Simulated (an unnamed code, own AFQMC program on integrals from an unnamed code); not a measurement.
**AlGa (singlet): AFQMC on the coupled-cluster ladder at distance Al1–Ga2 = 2.368 Å, cc-pVDZ**

Aim: compute AlGa (singlet) with auxiliary-field quantum Monte Carlo on the same integrals as coupled cluster, and set the energies side by side.

Computed with the unnamed code, Gaussian basis, and an in-house AFQMC program on its integrals; all values are calculated. Level: cc-pVDZ, frozen cores.

The runs, in order: Full CI; PBE (unrestricted); CCSD(T) on RHF; r2SCAN (unrestricted); Full CI; PBE0 (unrestricted); CCSDT(Q) on RHF; B3LYP (unrestricted); CCSDTQ on RHF; wB97M-V (unrestricted); B2PLYP (unrestricted); Phaseless AFQMC, CISD trial on RHF; Phaseless AFQMC, CISD trial on RHF; Phaseless AFQMC, first-order trial on RHF; UHF; CCSD(T) on UHF; CCSDT(Q) on UHF; CCSDTQ on UHF; Phaseless AFQMC, CISD trial on UHF.

10 further runs of the same task are left out: 10 that didn't finish.

## (1) The system

The geometry derives from a PBE0/def2-TZVP stationary point (not a proven minimum). One bond is set to the value named and the two fragments are kept rigid. No spin-orbit coupling is included. The filled d shell of Ga may be among the frozen orbitals whatever the setting's name suggests; the logs give the count.

2 atoms, charge 0, spin multiplicity 1.

Atoms are counted from 1 here; the program's logs count them from 0.

Bond lengths: Al1–Ga2 2.368 Å.

## (2) Full CI

Contents of in.yaml:

```yaml
crystal:
  periodic: [false, false, false]
  atoms:
    - {symbol: Al, position_ang: [0.000000, 0.000000, 0.000000]}
    - {symbol: Ga, position_ang: [0.000000, 0.000000, 2.368000]}
basis:
  gaussian: {orbitals: cc-pVDZ}
correlation: {method: fci, electrons: outside_noble_gas}
```

Launch:

```sh
$ dft run in.yaml --threads 1 --pin off --events-out ev --progress --plain --max-ram 24576MiB --backend cuda --devices 0, --max-vram 18GiB
```

Standard output, shortened:

```text
Functional definition: HF
  name "HF"
  cite "Fock, Z. Phys. 61, 126 (1930) doi:10.1007/BF01340294"
  parent pbe
[...]
851 factors; integrals over basis functions are off by at most 1.6e-7 eV
[...]
mean field -58913.69574222 eV, -2165.0383853894 hartree, gradient 1.8e-6 eV, S^2 0.000000; 10 other end points of the search recorded, 0 dependent functions left out; unrestricted orbitals would lower it
[...]
determinant -58913.64000309 eV, -2165.0363370140 hartree, with singles and doubles -58917.14669252 eV, -2165.1652054737 hartree
determinant -58913.46386077 eV, -2165.0298639034 hartree, with singles and doubles -58916.62362461 eV, -2165.1459830825 hartree
determinant -58913.64000309 eV, -2165.0363370140 hartree, with singles and doubles -58917.14948423 eV, -2165.1653080674 hartree
determinant -58913.46386077 eV, -2165.0298639034 hartree, with singles and doubles -58916.65834640 eV, -2165.1472590850 hartree
unrestricted determinant -58914.72738165 eV, -2165.0762974391 hartree, S^2 1.2045
19 core orbitals not correlated: weight in the atoms' cores, before any rotation towards them, 1.000 or more for the frozen orbitals, at most 0.000 for the correlated occupied ones
reference -58913.64000309 eV, -2165.0363370140 hartree; 3, 3 occupied and 23, 23 virtual orbitals, 851 factors
state -58917.51404242 eV, -2165.1787053336 hartree
Total energy: -58917.51404242 eV, -2165.1787053336 hartree
```

Wall time 25 s (1 × NVIDIA H100 80GB HBM3 with 1 thread of AMD EPYC 7R13 (Zen 3), shared host); peak host memory 1.6 GiB.

From the report: 1,690,944 determinants, symmetry A1.

## (3) PBE (unrestricted)

in.yaml, as its differences from that of step 2:

```diff
@@ -7,2 +7,4 @@
   gaussian: {orbitals: cc-pVDZ}
-correlation: {method: fci, electrons: outside_noble_gas}
+magnetization: {spin_polarized: true, initial_magnetization: 0}
+hamiltonian: {xc: {name: PBE}}
+output: {orbitals: {seedname: orbitals}}
```

Launch:

```sh
$ dft run in.yaml --threads 1 --pin off --events-out ev --progress --plain --max-ram 8192MiB --backend cpu
```

Standard output, shortened:

```text
Functional definition: PBE
  name "PBE"
  cite "Perdew, Burke & Ernzerhof, Phys. Rev. Lett. 77, 3865 (1996) doi:10.1103/PhysRevLett.77.3865"
  parent pbe
[...]
506 factors; integrals over basis functions are off by at most 8.9e-4 eV
[...]
mean field -58960.45719297 eV, -2166.7568370083 hartree, gradient 1.1e-6 eV, S^2 1.007166; 18 other end points of the search recorded, 0 dependent functions left out
reference -58960.45722050 eV, -2166.7568380200 hartree; 22, 22 occupied and 23, 23 virtual orbitals, 506 factors
Total energy: -58960.45722050 eV, -2166.7568380200 hartree
```

It took 10 s on 1 thread of AMD EPYC 7R13 (Zen 3), shared host; peak memory 1.6 GiB.

From the report: ⟨S²⟩ of the determinant 1.007 (pure singlet: 0.00). The determinant is far from a pure spin state, so its energy mixes those of several spin states (harmless only where they are near-degenerate, as at dissociation).

## (4) CCSD(T) on RHF

Contents of in.yaml:

```yaml
crystal:
  periodic: [false, false, false]
  atoms:
    - {symbol: Al, position_ang: [0.000000, 0.000000, 0.000000]}
    - {symbol: Ga, position_ang: [0.000000, 0.000000, 2.368000]}
basis:
  gaussian: {orbitals: cc-pVDZ}
magnetization: {spin_polarized: false}
correlation: {method: ccsd_t, electrons: outside_noble_gas, hamiltonian_folder: ham}
```

Launch:

```sh
$ dft run in.yaml --threads 1 --pin off --events-out ev --progress --plain --max-ram 24576MiB --backend cuda --devices 0, --max-vram 18GiB
```

Standard output, shortened:

```text
Functional definition: HF
  name "HF"
  cite "Fock, Z. Phys. 61, 126 (1930) doi:10.1007/BF01340294"
  parent pbe
[...]
506 factors; integrals over basis functions are off by at most 8.9e-4 eV
[...]
mean field -58913.69572244 eV, -2165.0383846625 hartree, gradient 1.5e-6 eV, S^2 0.000000; 12 other end points of the search recorded, 0 dependent functions left out; unrestricted orbitals would lower it
[...]
19 core orbitals not correlated: weight in the atoms' cores, before any rotation towards them, 1.000 or more for the frozen orbitals, at most 0.000 for the correlated occupied ones
reference -58913.63998078 eV, -2165.0363361944 hartree; 3, 3 occupied and 23, 23 virtual orbitals, 506 factors
second order -2.71707975 eV of doubles, -0.00000000 eV of singles
cycle   1  -3.50947026 eV  change    1.0e-6 eV  update   3.3e-6
perturbative correction -0.20020811 eV, -0.0073575123 hartree
Total energy: -58917.34965915 eV, -2165.1726643599 hartree
```

Wall time 20 s (1 × NVIDIA H100 80GB HBM3 with 1 thread of AMD EPYC 7R13 (Zen 3), shared host); peak host memory 1.6 GiB.

From the report: correlation -3.7097 eV; T1 0.024; largest double amplitude 0.14.

This run also writes the integrals to the folder ham.

## (5) r2SCAN (unrestricted)

Contents of in.yaml:

```yaml
crystal:
  periodic: [false, false, false]
  atoms:
    - {symbol: Al, position_ang: [0.000000, 0.000000, 0.000000]}
    - {symbol: Ga, position_ang: [0.000000, 0.000000, 2.368000]}
basis:
  gaussian: {orbitals: cc-pVDZ}
magnetization: {spin_polarized: true, initial_magnetization: 0}
hamiltonian: {xc: {name: r2SCAN}}
```

Launch:

```sh
$ dft run in.yaml --threads 1 --pin off --events-out ev --progress --plain --max-ram 8192MiB --backend cpu
```

Standard output, shortened:

```text
Functional definition: r2SCAN
  name "r2SCAN"
  cite "Furness, Kaplan, Ning, Perdew & Sun, J. Phys. Chem. Lett. 11, 8208 (2020) doi:10.1021/acs.jpclett.0c02405"
  cite "Furness, Kaplan, Ning, Perdew & Sun, J. Phys. Chem. Lett. 11, 9248 (2020) doi:10.1021/acs.jpclett.0c03077"
  parent r2scan
[...]
506 factors; integrals over basis functions are off by at most 8.9e-4 eV
[...]
mean field -58970.80477600 eV, -2167.1371036707 hartree, gradient 1.7e-5 eV, S^2 1.014851; 14 other end points of the search recorded, 0 dependent functions left out
reference -58970.80478810 eV, -2167.1371041154 hartree; 22, 22 occupied and 23, 23 virtual orbitals, 506 factors
Total energy: -58970.80478810 eV, -2167.1371041154 hartree
```

Wall time 23 s (1 thread of AMD EPYC 7R13 (Zen 3), shared host); peak memory 1.6 GiB.

From the report: ⟨S²⟩ of the determinant 1.015 (pure singlet: 0.00). The determinant is far from a pure spin state, so its energy mixes those of several spin states (harmless only where they are near-degenerate, as at dissociation).

## (6) Full CI

Contents of in.yaml:

```yaml
hamiltonian:
  integrals:
    folder: ../ham
correlation: {method: fci}
```

Launch:

```sh
$ dft run in.yaml --threads 1 --pin off --events-out ev --progress --plain --max-ram 24576MiB --backend cuda --devices 0, --max-vram 18GiB
```

Standard output:

```text
Functional definition: HF
  name "HF"
  cite "Fock, Z. Phys. 61, 126 (1930) doi:10.1007/BF01340294"
  parent pbe
  exchange = exact_x
  correlation = 0
reference -58913.63998078 eV, -2165.0363361944 hartree; 3, 3 occupied and 23, 23 virtual orbitals, 506 factors
state -58917.51400806 eV, -2165.1787040709 hartree
Total energy: -58917.51400806 eV, -2165.1787040709 hartree
```

Wall time 18 s (1 × NVIDIA H100 80GB HBM3 with 1 thread of AMD EPYC 7R13 (Zen 3), shared host); peak host memory 1.6 GiB.

From the report: 1,690,944 determinants.

## (7) PBE0 (unrestricted)

Contents of in.yaml:

```yaml
crystal:
  periodic: [false, false, false]
  atoms:
    - {symbol: Al, position_ang: [0.000000, 0.000000, 0.000000]}
    - {symbol: Ga, position_ang: [0.000000, 0.000000, 2.368000]}
basis:
  gaussian: {orbitals: cc-pVDZ}
magnetization: {spin_polarized: true, initial_magnetization: 0}
hamiltonian: {xc: {name: PBE0}}
output: {orbitals: {seedname: orbitals}}
```

Launch:

```sh
$ dft run in.yaml --threads 1 --pin off --events-out ev --progress --plain --max-ram 8192MiB --backend cpu
```

Standard output, shortened:

```text
Functional definition: PBE0
  name "PBE0"
  cite "Adamo & Barone, J. Chem. Phys. 110, 6158 (1999) doi:10.1063/1.478522"
  cite "Perdew, Burke & Ernzerhof, Phys. Rev. Lett. 77, 3865 (1996) doi:10.1103/PhysRevLett.77.3865"
  parent pbe
[...]
506 factors; integrals over basis functions are off by at most 8.9e-4 eV
[...]
mean field -58961.95050053 eV, -2166.8117150490 hartree, gradient 1.6e-6 eV, S^2 1.008794; 12 other end points of the search recorded, 0 dependent functions left out
reference -58961.95052116 eV, -2166.8117158073 hartree; 22, 22 occupied and 23, 23 virtual orbitals, 506 factors
Total energy: -58961.95052116 eV, -2166.8117158073 hartree
```

Wall time 12 s (1 thread of AMD EPYC 7R13 (Zen 3), shared host); peak memory 1.6 GiB.

From the report: ⟨S²⟩ of the determinant 1.009 (pure singlet: 0.00). The determinant is far from a pure spin state, so its energy mixes those of several spin states (harmless only where they are near-degenerate, as at dissociation).

## (8) CCSDT(Q) on RHF

Contents of in.yaml:

```yaml
crystal:
  periodic: [false, false, false]
  atoms:
    - {symbol: Al, position_ang: [0.000000, 0.000000, 0.000000]}
    - {symbol: Ga, position_ang: [0.000000, 0.000000, 2.368000]}
basis:
  gaussian: {orbitals: cc-pVDZ}
magnetization: {spin_polarized: false}
correlation: {method: ccsdt_q, electrons: outside_noble_gas}
```

Launch:

```sh
$ dft run in.yaml --threads 1 --pin off --events-out ev --progress --plain --max-ram 24576MiB --backend cuda --devices 0, --max-vram 18GiB
```

Standard output, shortened:

```text
Functional definition: HF
  name "HF"
  cite "Fock, Z. Phys. 61, 126 (1930) doi:10.1007/BF01340294"
  parent pbe
[...]
851 factors; integrals over basis functions are off by at most 1.6e-7 eV
[...]
mean field -58913.69574222 eV, -2165.0383853894 hartree, gradient 1.8e-6 eV, S^2 0.000000; 11 other end points of the search recorded, 0 dependent functions left out; unrestricted orbitals would lower it
[...]
reference -58913.64000309 eV, -2165.0363370140 hartree; 3, 3 occupied and 23, 23 virtual orbitals, 851 factors
second order -2.71710547 eV of doubles, -0.00000000 eV of singles
cycle   1  -3.19146461 eV  change   -4.7e-1 eV  update   1.1e-1
[...]
cycle  25  -3.78750993 eV  change    3.1e-7 eV  update   6.0e-7
perturbative correction -0.06294947 eV, -0.0023133503 hartree
WARN: these amplitudes may be one of several solutions (largest doubles amplitude 0.57, level shift 0.00 eV)
Total energy: -58917.49046249 eV, -2165.1778387870 hartree
```

It took 20 s on 1 × NVIDIA H100 80GB HBM3 with 1 thread of AMD EPYC 7R13 (Zen 3), shared host; peak host memory 1.6 GiB.

From the report: correlation -3.8505 eV; T1 0.024; largest double amplitude 0.57. The report flags that the cluster equations may have other roots.

## (9) B3LYP (unrestricted)

in.yaml, as its differences from that of step 8:

```diff
@@ -7,3 +7,3 @@
   gaussian: {orbitals: cc-pVDZ}
-magnetization: {spin_polarized: false}
-correlation: {method: ccsdt_q, electrons: outside_noble_gas}
+magnetization: {spin_polarized: true, initial_magnetization: 0}
+hamiltonian: {xc: {name: B3LYP}}
```

Launch:

```sh
$ dft run in.yaml --threads 1 --pin off --events-out ev --progress --plain --max-ram 8192MiB --backend cpu
```

Standard output, shortened:

```text
Functional definition: B3LYP
  name "B3LYP"
  cite "Stephens, Devlin, Chabalowski & Frisch, J. Phys. Chem. 98, 11623 (1994) doi:10.1021/j100096a001"
  cite "Becke, Phys. Rev. A 38, 3098 (1988) doi:10.1103/PhysRevA.38.3098"
  cite "Lee, Yang & Parr, Phys. Rev. B 37, 785 (1988) doi:10.1103/PhysRevB.37.785"
  cite "Vosko, Wilk & Nusair, Can. J. Phys. 58, 1200 (1980) doi:10.1139/p80-159"
[...]
506 factors; integrals over basis functions are off by at most 8.9e-4 eV
[...]
mean field -58973.89766568 eV, -2167.2507652701 hartree, gradient 1.1e-6 eV, S^2 1.005624; 14 other end points of the search recorded, 0 dependent functions left out
reference -58973.89783771 eV, -2167.2507715921 hartree; 22, 22 occupied and 23, 23 virtual orbitals, 506 factors
Total energy: -58973.89783771 eV, -2167.2507715921 hartree
```

Wall time 15 s (1 thread of AMD EPYC 7R13 (Zen 3), shared host); peak memory 1.6 GiB.

From the report: ⟨S²⟩ of the determinant 1.006 (pure singlet: 0.00). The determinant is far from a pure spin state, so its energy mixes those of several spin states (harmless only where they are near-degenerate, as at dissociation).

## (10) CCSDTQ on RHF

in.yaml, as its differences from that of step 9:

```diff
@@ -7,3 +7,3 @@
   gaussian: {orbitals: cc-pVDZ}
-magnetization: {spin_polarized: true, initial_magnetization: 0}
-hamiltonian: {xc: {name: B3LYP}}
+magnetization: {spin_polarized: false}
+correlation: {method: ccsdtq, electrons: outside_noble_gas}
```

Launch:

```sh
$ dft run in.yaml --threads 1 --pin off --events-out ev --progress --plain --max-ram 24576MiB --backend cuda --devices 0, --max-vram 18GiB
```

Standard output, shortened:

```text
Functional definition: HF
  name "HF"
  cite "Fock, Z. Phys. 61, 126 (1930) doi:10.1007/BF01340294"
  parent pbe
[...]
851 factors; integrals over basis functions are off by at most 1.6e-7 eV
[...]
mean field -58913.69574222 eV, -2165.0383853894 hartree, gradient 1.8e-6 eV, S^2 0.000000; 11 other end points of the search recorded, 0 dependent functions left out; unrestricted orbitals would lower it
[...]
reference -58913.64000309 eV, -2165.0363370140 hartree; 3, 3 occupied and 23, 23 virtual orbitals, 851 factors
second order -2.71710547 eV of doubles, -0.00000000 eV of singles
cycle   1  -3.19146604 eV  change   -4.7e-1 eV  update   1.1e-1
[...]
cycle  36  -3.87098426 eV  change   -7.6e-8 eV  update   1.6e-7
WARN: these amplitudes may be one of several solutions (largest doubles amplitude 0.96, level shift 0.00 eV)
Total energy: -58917.51098735 eV, -2165.1785930618 hartree
```

Wall time 24 s (1 × NVIDIA H100 80GB HBM3 with 1 thread of AMD EPYC 7R13 (Zen 3), shared host); peak host memory 1.6 GiB.

From the report: correlation -3.8710 eV; T1 0.023; largest double amplitude 0.96. The report flags that the cluster equations may have other roots.

## (11) wB97M-V (unrestricted)

Contents of in.yaml:

```yaml
crystal:
  periodic: [false, false, false]
  atoms:
    - {symbol: Al, position_ang: [0.000000, 0.000000, 0.000000]}
    - {symbol: Ga, position_ang: [0.000000, 0.000000, 2.368000]}
basis:
  gaussian: {orbitals: cc-pVDZ}
magnetization: {spin_polarized: true, initial_magnetization: 0}
hamiltonian: {xc: {name: wB97M-V}}
output: {orbitals: {seedname: orbitals}}
```

Launch:

```sh
$ dft run in.yaml --threads 1 --pin off --events-out ev --progress --plain --max-ram 8192MiB --backend cpu
```

Standard output, shortened:

```text
Functional definition: wB97M-V
  name "wB97M-V"
  cite "Mardirossian & Head-Gordon, J. Chem. Phys. 144, 214110 (2016) doi:10.1063/1.4952647"
  cite "Becke, J. Chem. Phys. 107, 8554 (1997) doi:10.1063/1.475007"
  cite "Vydrov & Van Voorhis, J. Chem. Phys. 133, 244103 (2010) doi:10.1063/1.3521275"
  # Of w^i u^j: cxij and so on, Table III.
[...]
  gx(w, u) = 1 - cx + cx01*u + cx10*w
[...]
506 factors; integrals over basis functions are off by at most 8.9e-4 eV
148 factors; integrals over basis functions are off by at most 1.6e-5 eV
[...]
mean field -58968.56983595 eV, -2167.0549711390 hartree, gradient 6.8e-6 eV, S^2 1.002587; 7 other end points of the search recorded, 0 dependent functions left out
reference -58968.56986517 eV, -2167.0549722126 hartree; 22, 22 occupied and 23, 23 virtual orbitals, 506 factors
Total energy: -58968.56986517 eV, -2167.0549722126 hartree
```

Wall time 26 s (1 thread of AMD EPYC 7R13 (Zen 3), shared host); peak memory 1.6 GiB.

From the report: ⟨S²⟩ of the determinant 1.003 (pure singlet: 0.00). The determinant is far from a pure spin state, so its energy mixes those of several spin states (harmless only where they are near-degenerate, as at dissociation).

## (12) B2PLYP (unrestricted)

in.yaml, as its differences from that of step 11:

```diff
@@ -8,3 +8,3 @@
 magnetization: {spin_polarized: true, initial_magnetization: 0}
-hamiltonian: {xc: {name: wB97M-V}}
-output: {orbitals: {seedname: orbitals}}
+hamiltonian: {xc: {name: B2PLYP}}
+correlation: {electrons: outside_noble_gas}
```

Same command.

Standard output, shortened:

```text
Functional definition: B2PLYP
  name "B2PLYP"
  cite "Grimme, J. Chem. Phys. 124, 034108 (2006) doi:10.1063/1.2148954"
  cite "Becke, Phys. Rev. A 38, 3098 (1988) doi:10.1103/PhysRevA.38.3098"
  cite "Lee, Yang & Parr, Phys. Rev. B 37, 785 (1988) doi:10.1103/PhysRevB.37.785"
[...]
506 factors; integrals over basis functions are off by at most 8.9e-4 eV
[...]
mean field -58956.45867062 eV, -2166.6098940222 hartree, gradient 8.8e-9 eV, S^2 1.035166; 11 other end points of the search recorded, 0 dependent functions left out
19 core orbitals not correlated: weight in the atoms' cores, before any rotation towards them, 0.999 or more for the frozen orbitals, at most 0.001 for the correlated occupied ones
reference -58956.45877862 eV, -2166.6098979913 hartree; 3, 3 occupied and 23, 23 virtual orbitals, 506 factors
second order -2.90812881 eV of doubles, -0.00000000 eV of singles
Total energy: -58957.24397340 eV, -2166.6387533672 hartree
```

Run time: 22 s. Hardware: 1 thread of AMD EPYC 7R13 (Zen 3), shared host; peak memory 1.6 GiB.

From the report: ⟨S²⟩ of the determinant 1.035 (pure singlet: 0.00). The determinant is far from a pure spin state, so its energy mixes those of several spin states (harmless only where they are near-degenerate, as at dissociation).

## (13) Phaseless AFQMC, CISD trial on RHF

It reads the integrals that the CCSD(T) run on this determinant wrote.

Launch:

```sh
$ afqmc ham --method phaseless --trial cisd --walkers 4000 --populations 20 --least-time 60 --time-step 0.005 --steps-per-block 50 --equilibration-blocks 28 --max-blocks 4000 --target-error 0.00015 --factor-cut 1e-05 --seed 4637 --release-times 0.24,0.51,0.99,1.62,2.4 --release-step 0.03 --release-every 3 --taylor-order 6
```

Standard output:

```text
orbitals 26  electrons 3 3  factors 190 of 506
reference energy -2165.03633619 Eh
CCSD correlation -0.12897050 Eh in 16 cycles, weight of the determinant in the CISD state 0.8143
energy of the start -2165.165305 Eh
 block  time / (1/Eh)  mean weight  energy / Eh
     1     0.250  1.0000  -2165.164146
     2     0.500  0.9999  -2165.164071
     3     0.750  1.0000  -2165.164529
     4     1.000  0.9999  -2165.165290
     5     1.250  0.9999  -2165.165968
     6     1.500  0.9999  -2165.166698
     7     1.750  1.0000  -2165.167276
     8     2.000  0.9999  -2165.168072
     9     2.250  1.0001  -2165.168607
    10     2.500  1.0001  -2165.169424
    11     2.750  1.0000  -2165.169873
    13     3.250  0.9999  -2165.170451
    15     3.750  1.0002  -2165.171531
    17     4.250  1.0000  -2165.172149
    19     4.750  1.0001  -2165.171723
    21     5.250  1.0000  -2165.172005
    23     5.750  1.0000  -2165.172692
    25     6.250  1.0000  -2165.172982
    27     6.750  0.9999  -2165.173047
    29     7.250  0.9999  -2165.172088
    31     7.750  0.9998  -2165.172447
    33     8.250  1.0001  -2165.173273
    35     8.750  1.0000  -2165.172943
    37     9.250  1.0000  -2165.171914
    39     9.750  1.0001  -2165.173641
    41    10.250  0.9998  -2165.173480
    43    10.750  0.9999  -2165.173142
    45    11.250  1.0000  -2165.173985
    47    11.750  1.0000  -2165.174384
    49    12.250  1.0000  -2165.172736
    51    12.750  1.0001  -2165.173312
    53    13.250  1.0001  -2165.173106
    55    13.750  1.0000  -2165.173875
    57    14.250  1.0001  -2165.173252
    59    14.750  1.0001  -2165.172283
    61    15.250  1.0000  -2165.173179
    63    15.750  0.9999  -2165.172957
    65    16.250  0.9999  -2165.172744
    67    16.750  1.0000  -2165.173101
    69    17.250  1.0002  -2165.172861
    71    17.750  0.9999  -2165.172500
    73    18.250  1.0000  -2165.172266
    75    18.750  1.0000  -2165.171908
    77    19.250  1.0000  -2165.172435
    79    19.750  1.0000  -2165.172605
    81    20.250  1.0001  -2165.172381
    83    20.750  1.0001  -2165.172520
    85    21.250  0.9999  -2165.172611
    87    21.750  1.0001  -2165.172011
error from the spread of 20 populations
released: time / (1/Eh)  energy / Eh  error  mean overlap
  0.24  -2165.173054  0.000129  1.0011
  0.51  -2165.173374  0.000161  1.0007
  0.99  -2165.173784  0.000140  0.9992
  1.62  -2165.174119  0.000116  0.9973
  2.40  -2165.174254  0.000120  0.9987
energy -2165.172790 +/- 0.000149 Eh
```

Hardware: 1 × NVIDIA H100 80GB HBM3 with 2 threads of AMD EPYC 7R13 (Zen 3), shared host.

Energy -58917.3531 ± 0.0041 eV. Caveats: constraint bias not in the error.

(Part 1 of 2 ends here.)
